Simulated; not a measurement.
# Al₂O₃: a line through an energy map, part 2 of 2

How does the energy of Al2O3 (R3m, No. 160; 5 atoms in the cell) vary with lattice constant c, at lattice constant a (and b) = 2.893 Å?

DFT PBE, scalar-relativistic, plane waves, PAW. Earlier steps stand in the parts before.

### 10 The same system, input altered

input.yaml

```yaml
crystal:
  lattice:
    - [1.4464, 0.8350794294, 6.1463333333]
    - [-1.4464, 0.8350794294, 6.1463333333]
    - [0.0, -1.6701588587, 6.1463333333]
  atoms:
    - { symbol: Al, position: [0.807029466, 0.807029466, 0.807029466] }
    - { symbol: Al, position: [0.3067749884, 0.3067749884, 0.3067749884] }
    - { symbol: O, position: [0.97183284, 0.97183284, 0.97183284] }
    - { symbol: O, position: [0.4178835505, 0.4178835505, 0.4178835505] }
    - { symbol: O, position: [0.1934781351, 0.1934781351, 0.1934781351] }
basis:
  ecutwfc: 520.0
kpoints:
  mp_grid: { grid: [9, 9, 9] }
hamiltonian:
  xc: pbe
  pseudopotentials: { kind: paw, paw: { folder: soft_1 } }
scf:
  occupations: { method: gaussian, width: 0.05 }
  max_iter: 5
output:
  forces: true
  eigenvalues: true
  stress: true
```

Launch:

```sh
dft run input.yaml --threads 1 --pin off --max-ram 2048MiB --backend cpu --events-out ev --progress --plain --runs-dir out
```

The program printed:

```text
Warning: RAYON_NUM_THREADS=1 ignored (pool sized by the plan → 1); use --threads N
basis.fft_grid_basis auto: the FFT boxes are laid along the combinations [[1, 0, -1], [0, 1, -1], [0, 0, 1]] of the cell's own vectors, 2.893, 2.893 and 6.369 Å long. The dense box has 24×24×48 points. Along the cell's own vectors, as sized, it would have 48×48×48, 4.00 times as many. Of the 6 symmetry operations that the crystal satisfies within crystal.symmetry.tolerance (time reversal apart; of a slab, those that keep its plane) the dense box along the cell's own vectors carries 6, and the one as laid loses 4 of those. basis.fft_grid_basis: typed keeps the cell's own vectors: state it where this run's energies or levels are differenced outside the engine with another run's, or held beside a run that keeps those vectors.
Engine: dft, x86_64-unknown-linux-gnu
Pseudopotentials: kind: paw
Pseudopotential: Al, paw, valence charge 3, recommended cutoff 420 eV (normal), <dir>
Pseudopotential: O, paw, valence charge 6, recommended cutoff 420 eV (normal), <dir>
Functional definition: PBE
  parameter kappa = 0.804
  parameter beta = 0.06672455060314922
  exchange = pbe_x(kappa = kappa, mu = beta*pi^2/3)
  correlation = pbe_c(beta = beta)
Crystal: 5 atoms, lattice volume = 44.543 Å³
Basis set: ecut = 520 eV, 1217 PW (Γ), FFT grids on a1−a3, a2−a3, a3, exchange–correlation on 48×48×96 points (8 copies of the dense FFT grid, shifted against one another)
Bands: 17, of which v1, the nominal top of the filled ones, is band 12 counted from 1 (11 counted from 0)
Symmetry: 6 space group operations
Space group: R3m (ITA 160), of the structure as read, at distance tolerance 3.5e-5 Å
k-points: 85 of 729 (time reversal used)
Non-local potential: Al, projectors of the file, l = 0: 2, l = 1: 2, l = 2: 1
Non-local potential: O, projectors of the file, l = 0: 2, l = 1: 2, l = 2: 1
PAW form: soft (Blöchl's): semilocal exchange-correlation on the pseudo side does not see the compensation charge
PAW one-centre angular grid: Al, 110 points (default); XC on 64 Gauss nodes
PAW one-centre angular grid: O, 110 points (default); XC on 64 Gauss nodes
Initial density: superposition of atomic densities (chi_scale 0.1, normalization cell, long waves kept (reshape's long-wave potential 0.02 eV rms))
Initial wavefunctions: pseudopotential atomic-orbital guess
Functional: x = pbe(κ = 0.804, μ = 0.2195149727645171), c = pbe(β = 0.06672455060314922)
SCF iter   1: F=—  HF=-2786.267101 eV  |F-HF|=—  |Δ(HF+E_count)|=         —  Δρ=1.41e-1  dr2=8.30e0  ethr=3.10e-3  ⟨swp⟩=6.0  Hψ=8305  notcnv=0
preconditioner: auto → none  [insulator: Δε(μ)=6.084 eV  Ē_g=18.133 eV  σ=0.050 eV  W_gap=1.00  n_scr=4 (ndim 8)  ℏωp=27.3 eV  f_vac=0.000  D(μ)=0.00/eV (n_scr^D=0)  ε∞_Penn≈3.3]
SCF iter   2: F=—  HF=-2783.958288 eV  |F-HF|=—  |Δ(HF+E_count)|=    2.31e0  Δρ=3.53e-2  dr2=3.30e-1  ethr=3.10e-3  ⟨swp⟩=3.0  Hψ=3756  notcnv=0  defer=85
SCF iter   3: F=—  HF=-2783.923192 eV  |F-HF|=—  |Δ(HF+E_count)|=   3.51e-2  Δρ=1.46e-2  dr2=5.34e-2  ethr=1.37e-3  ⟨swp⟩=6.5  Hψ=10305  notcnv=0
SCF iter   4: F=—  HF=-2783.925974 eV  |F-HF|=—  |Δ(HF+E_count)|=   2.78e-3  Δρ=1.16e-3  dr2=5.60e-4  ethr=2.22e-4  ⟨swp⟩=4.9  Hψ=8688  notcnv=0
SCF iter   5: F=—  HF=-2783.925862 eV  |F-HF|=—  |Δ(HF+E_count)|=   1.13e-4  Δρ=3.42e-4  dr2=1.47e-5  ethr=2.33e-6  ⟨swp⟩=4.0  Hψ=7764  notcnv=0
Error: did not converge after 5 iterations: dr2 = 1.47e-5 (threshold 1.00e-7), under the density mixer `msr1`, which `scf.mixing.algorithm: auto` chose by the deck's other keys (type `scf.mixing.algorithm: msr1` to keep it); raise `scf.max_iter`, which need not help a stalled SCF, or adjust the mixing (`scf.mixing`) or, under a smearing, its width (`scf.occupations.width`, in either direction: another width is another result); this SCF holds its density and magnetisation to the symmetry operations that it keeps, and cannot end on a state that breaks one of them: if the state sought breaks one, re-run with `crystal.symmetry.detect: false`, without `crystal.symmetry.time_reversal: true`, on a non-collinear deck whose state breaks time reversal, with `crystal.symmetry.time_reversal: false` beside it (there exact exchange or a DFT+U term alone can polarise the run; a magnetic state wants starting moments), where the deck allows it (that run may end on another state, and need not converge either); this run sums exchange and correlation on more points than the dense box has (`basis.xc_grid`), where a deck that converges on the dense box may not converge: try another level (where the key is left out runs that use forces, runs that use the stress, dielectric runs by a finite field, finite-displacement phonons, runs of phonons.displacement_patterns under a GGA or a meta-GGA, phonons by method: dfpt, dielectric runs by the response, runs on support functions, runs on PAW files under a meta-GGA or a hybrid on one, runs at kind: all_electron or under a hybrid on a GGA, runs under a text's formulas of a gradient, and runs on PAW files that evaluate rPW86 or Becke's exchange or LYP's correlation can take a finer level, which can go by the root key accuracy; a number is taken as typed), or, where it is served, `1`, the dense box, on which forces and the stress change with where the atoms sit on the grid; a lower level also moves a field's Born charges, by the response (dielectric, § Limitations, in the input reference) or by a finite field; under a meta-GGA, try another mixer (`scf.mixing.algorithm: anderson` or `broyden`); mind that the stability of the state on which such a run converges can go unchecked at the default of `scf.lower_state_search`; see `basis.xc_grid`, Limitations — the other mixer that `auto` picks from is left to try (`scf.mixing.algorithm: broyden`); it can need more iterations, either can converge an SCF that the other leaves open, and the two can end on different states; the input reference at `scf.mixing.algorithm` says more, and from which start to try it
```

It took 16 s on 1 thread of Intel Xeon Platinum 8259CL at 2.50GHz (Skylake/Cascade Lake), shared host; peak memory 0.4 GiB.

Residual by cycle in both runs. The quantity is the density residual dr2, in eV.

```csv
cycle,this run,step 9
1,8.3,8.3
2,0.33,0.33
3,0.0534,0.0541
4,5.6e-4,4.4e-4
5,1.5e-5,2.0e-5
6,-,2.0e-6
7,-,1.0e-7
8,-,4.5e-9
```

### 11 Diagnosis

The SCF did not converge in 5 cycles. The density residual dr2 fell from 8.3 to 1.5e-5 eV (threshold 1.0e-7) and was still falling. Nothing that it prints is a result.

The suspect setting: scf.max_iter is 5. The run was allowed too few self-consistency cycles to reach its threshold.

Fix: delete scf.max_iter (the default then holds).

### 12 The run at (2.893 Å, 18.91 Å)

input.yaml

```yaml
crystal:
  lattice:
    - [1.4464, 0.8350794294, 6.3019333333]
    - [-1.4464, 0.8350794294, 6.3019333333]
    - [0.0, -1.6701588587, 6.3019333333]
  atoms:
    - { symbol: Al, position: [0.807029466, 0.807029466, 0.807029466] }
    - { symbol: Al, position: [0.3067749884, 0.3067749884, 0.3067749884] }
    - { symbol: O, position: [0.97183284, 0.97183284, 0.97183284] }
    - { symbol: O, position: [0.4178835505, 0.4178835505, 0.4178835505] }
    - { symbol: O, position: [0.1934781351, 0.1934781351, 0.1934781351] }
basis:
  ecutwfc: 520.0
kpoints:
  mp_grid: { grid: [9, 9, 9] }
hamiltonian:
  xc: pbe
  pseudopotentials: { kind: paw, paw: { folder: soft_1 } }
scf:
  occupations: { method: gaussian, width: 0.05 }
output:
  forces: true
  stress: true
  eigenvalues: true
```

Launch:

```sh
dft run input.yaml --threads 1 --pin off --max-ram 2048MiB --backend cpu --events-out ev --progress --plain --runs-dir out
```

The program printed (excerpt; [...] marks lines left out):

```text
Warning: RAYON_NUM_THREADS=1 ignored (pool sized by the plan → 1); use --threads N
[...]
[... 4 set-up lines as earlier in the session ...]
[...]
Crystal: 5 atoms, lattice volume = 45.671 Å³
Basis set: ecut = 520 eV, 1241 PW (Γ), FFT grids on a1−a3, a2−a3, a3, exchange–correlation on 48×48×100 points (8 copies of the dense FFT grid, shifted against one another)
Bands: 17, of which v1, the nominal top of the filled ones, is band 12 counted from 1 (11 counted from 0)
[... 1 set-up line as earlier in the session ...]
Space group: R3m (ITA 160), of the structure as read, at distance tolerance 3.6e-5 Å
k-points: 85 of 729 (time reversal used)
[...]
SCF converged after 7 iterations
Free energy (F): -2783.805808 eV
[...]
E sigma→0 (E₀):  -2783.805808 eV
Fermi energy:    9.553330 eV
[...]
--- Forces (eV/Å), atoms counted from 1 ---
  atom   1  Al     0.00000000    -0.00000000    -0.32496197
  atom   2  Al     0.00000000     0.00000000     0.31608235
  atom   3  O      0.00000000    -0.00000000    -0.04848692
  atom   4  O      0.00000000    -0.00000000    -0.04722159
  atom   5  O      0.00000000     0.00000000     0.10457405
[...]
--- Stress (GPa, compression-positive) ---
       27.002417       0.000000       0.000000
        0.000000      27.002417      -0.000000
        0.000000      -0.000000     -21.386233
  P = ⅓ Tr σ = 10.8729 GPa (108.729 kbar)
--- Band table (eV; the first three rows and the last of 85) ---
  k-point 0: bands = ["-13.2333", "-10.5366", "-9.0945", "2.2242", "2.5801", "2.5801", "2.6806", "6.5451", "6.5451", "7.2770", "7.2770", "7.3399", "11.7668", "15.4269", "16.0447", "19.7595"]
[...]
```

Run time: 7.4 s. Hardware: 1 thread of Intel Xeon Platinum 8259CL at 2.50GHz (Skylake/Cascade Lake), shared host; peak memory 0.43 GiB.

That is 115 meV/atom from the zero.

### 13 The line in numbers

What follows sums up all 2 parts.

```
lattice constant c (Å)  step  energy (meV/atom)  slope (meV/atom per Å)  pressure (GPa)  band gap on the k-mesh (eV)  largest force on an atom (eV/Å)
                 16.11     3                223                    −179            53.3                         5.45                             0.23
                 16.57     4                153                    −121            43.0                         5.33                             0.39
                 17.04     6                109                     −71            34.3                         5.20                             0.51
                 17.51     7                 86                     −29            26.9                         5.04                             0.52
                 17.97     8                 81                       7            20.6                         4.86                             0.44
                 18.44     9                 91                      38            15.3                         4.65                             0.30
                 18.91    12                115                      64            10.9                         4.43                             0.33
```

Energies count from the relaxed crystal. Slopes come from the forces (and the stress, where the cell changes), not from differences of energies.

```csv
run,outcome
"step 5, run with lower_state_search standard (against step 4)",0.0 meV/atom
"step 10, run with max_iter 5 (against step 9)","not converged, 5 SCF cycles"
```

In words: Along the line the energy is lowest at 17.97 Å, 81 meV/atom from the zero. Energies and slopes round the minimum, fitted together, put the minimum at 17.879 Å, with a curvature of about 74 meV/atom per Å². The highest point computed, at 16.11 Å, lies 142 meV/atom above the lowest. This is one cut through a surface in two coordinates; the map's lowest point lies off it.

These are semilocal Kohn-Sham gaps, which aren't the measured quantity. Such gaps usually fall short of the measured ones.
